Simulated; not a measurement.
# ZrS (quintet): trial inputs and their diagnosis

3 inputs are run for ZrS (quintet) as typed; the log has to tell whether the result can be used and what must change.

The runs use an electronic-structure code, Gaussian basis; the settings change from run to run.

23 further runs of the same task are left out: 10 for a known fault of the program, 4 that didn't finish, 9 set aside as unsound or not needed. Runs told in other sessions of the task aren't counted.

## 1. What is computed

The geometry is a PBE0/def2-TZVP stationary point (not a proven minimum) of the parent state, kept for this charge and spin. No spin-orbit coupling is included. Elements past krypton take def2 core potentials.

2 atoms, charge 0, spin multiplicity 5.

Atoms are counted from 1 here; the program's logs count them from 0.

Bond lengths: Zr1–S2 2.183 Å.

## 2. Attempt 1

Contents of in.yaml:

```yaml
crystal:
  periodic: [false, false, false]
  atoms:
    - {symbol: Zr, position_ang: [0.000000, 0.000000, 0.000000]}
    - {symbol: S, position_ang: [0.000000, 0.000000, 2.182917]}
basis:
  gaussian: {orbitals: def2-SVP}
magnetization: {spin_polarized: false, initial_magnetization: 4}
hamiltonian: {pseudopotentials: {relativity: scalar}}
correlation: {method: mp2, electrons: outside_noble_gas}
nroots: 3
```

Command:

```
$ dft run in.yaml --threads 1 --pin off --events-out ev --progress --plain --max-ram 2393MiB
```

Output:

```text
Error: YAML parse error: error: line 11 column 1: unknown field `nroots`, expected one of crystal, accuracy, basis, kpoints, hamiltonian, magnetization, projection, total_charge, correlation, batch, efield, external_charges, scf, relax, neb, saddle, md, ramp, phonons, dielectric, real_time, elastic, magnetic_configurations, gw, evaluate, workflow, output, checkpoint, execution
  --> <input>:11:1
   |
 9 | hamiltonian: {pseudopotentials: {relativity: scalar}}
10 | correlation: {method: mp2, electrons: outside_noble_gas}
11 | nroots: 3
   | ^ unknown field `nroots`, expected one of crystal, accuracy, basis, kpoints, hamiltonian, magnetization, projection, total_charge, correlation, batch, efield, external_charges, scf, relax, neb, saddle, md, ramp, phonons, dielectric, real_time, elastic, magnetic_configurations, gw, evaluate, workflow, output, checkpoint, execution
```

Wall time 0.03 s (1 thread of Arm Neoverse V1, shared host).

Diagnosis: The run was refused. The input holds a key that the program doesn't read here. Cure: remove it or spell it as the reference does.

## 3. Attempt 2

Contents of in.yaml:

```yaml
crystal:
  periodic: [false, false, false]
  atoms:
    - {symbol: Zr, position_ang: [0.000000, 0.000000, 0.000000]}
    - {symbol: S, position_ang: [0.000000, 0.000000, 2.182917]}
basis:
  gaussian: {orbitals: def2-SVP}
magnetization: {spin_polarized: false, initial_magnetization: 4}
correlation: {active_space: {window: {electrons: 6, orbitals: 6}, places: [1, 2]}}
scf: {lower_state_search: full}
```

Same command.

Output:

```text
Error: invalid value for `correlation.active_space`: name one of window, places and ras
```

Wall time 0.03 s (1 thread of Arm Neoverse V1, shared host).

Diagnosis: The run was refused. The active space is defined twice. Fix: keep one definition.

## 4. Attempt 3

Contents of in.yaml:

```yaml
crystal:
  periodic: [false, false, false]
  atoms:
    - {symbol: Zr, position_ang: [0.000000, 0.000000, 0.000000]}
    - {symbol: S, position_ang: [0.000000, 0.000000, 2.182917]}
basis:
  gaussian: {orbitals: def2-SVP}
magnetization: {spin_polarized: false, initial_magnetization: 4}
correlation: {method: sc_nevpt2, electrons: outside_noble_gas, active_space: {window: {electrons: 4, orbitals: 5}}}
output: {forces: true}
```

Same command.

Output:

```text
Functional definition: HF
  name "HF"
  cite "Fock, Z. Phys. 61, 126 (1930) doi:10.1007/BF01340294"
  parent pbe
  exchange = exact_x
  correlation = 0
488 factors; integrals over basis functions are off by at most 1.1e-3 eV
mean field evaluation 1: about -12076.5383 eV, gradient 8.8e0 eV
mean field evaluation 2: about -12076.6311 eV, gradient 8.8e0 eV
mean field evaluation 4: about -12077.3962 eV, gradient 1.3e0 eV
mean field evaluation 8: about -12077.4135 eV, gradient 1.3e-1 eV
mean field evaluation 16: about -12077.4153 eV, gradient 2.3e-6 eV
mean field evaluation 32: about -12077.5413 eV, gradient 3.7e-5 eV
mean field evaluation 64: about -12077.4153 eV, gradient 2.2e-4 eV
mean field evaluation 96: about -12077.4012 eV, gradient 2.7e-6 eV
mean field evaluation 128: about -12076.4673 eV, gradient 7.4e0 eV
mean field evaluation 160: about -12077.4152 eV, gradient 2.2e-2 eV
mean field evaluation 192: about -12077.5403 eV, gradient 1.7e-6 eV
mean field evaluation 224: about -12077.4404 eV, gradient 3.8e-2 eV
mean field evaluation 256: about -12077.4216 eV, gradient 2.8e-1 eV
mean field evaluation 288: about -12077.1045 eV, gradient 4.5e-1 eV
mean field evaluation 320: about -12077.5372 eV, gradient 4.3e-1 eV
mean field evaluation 352: about -12074.6033 eV, gradient 1.4e1 eV
mean field evaluation 384: about -12077.5346 eV, gradient 4.1e-1 eV
mean field evaluation 416: about -12077.0631 eV, gradient 2.6e-1 eV
mean field evaluation 448: about -12077.1506 eV, gradient 7.3e-1 eV
mean field evaluation 480: about -12077.4012 eV, gradient 1.9e-4 eV
mean field evaluation 512: about -12077.4052 eV, gradient 9.9e-1 eV
mean field evaluation 544: about -12076.8532 eV, gradient 7.1e-1 eV
mean field evaluation 576: about -12077.4404 eV, gradient 6.3e-4 eV
mean field evaluation 608: about -12077.4153 eV, gradient 4.9e-3 eV
mean field -12077.54126244 eV, -443.8414549431 hartree, gradient 2.1e-8 eV, S^2 6.000000; 29 other end points of the search recorded, 0 dependent functions left out
reference -12077.44042112 eV, -443.8377490931 hartree; 16, 12 occupied and 33, 37 virtual orbitals, 488 factors
state -12077.54126244 eV, -443.8414549431 hartree
state -12077.54126244 eV, -443.8414549431 hartree; corrected -12081.43730621 eV, -443.9846319108 hartree
WARN: 1 active orbitals are nearly empty or full. The corrections depend on them more than the energy does, and are more stable in an active space without them
the calculation of the forces begins
Error: an active orbital is full or empty, and SC-NEVPT2 has no forces then: leave it out of the active space
```

Run time: 29 s. Hardware: 1 thread of Arm Neoverse V1, shared host.

**Diagnosis.** The run stopped with an error. It says: «an active orbital is full or empty, and SC-NEVPT2 has no forces then: leave it out of the active space». Cure: drop the forces, or choose an active space whose orbitals are all partly filled.

## 5. Summary

```
attempt                 level                ended                                                                                                   cause    time
      1  MP2 on ROHF/def2-SVP              refused                                                the input holds a key that the program doesn't read here  0.03 s
      2  CASSCF(6,6)/def2-SVP              refused                                                                       the active space is defined twice  0.03 s
      3  NEVPT2(4,5)/def2-SVP  stopped by an error  an active orbital is full or empty, and SC-NEVPT2 has no forces then: leave it out of the active space    29 s
```

2 refused, 1 stopped by an error.
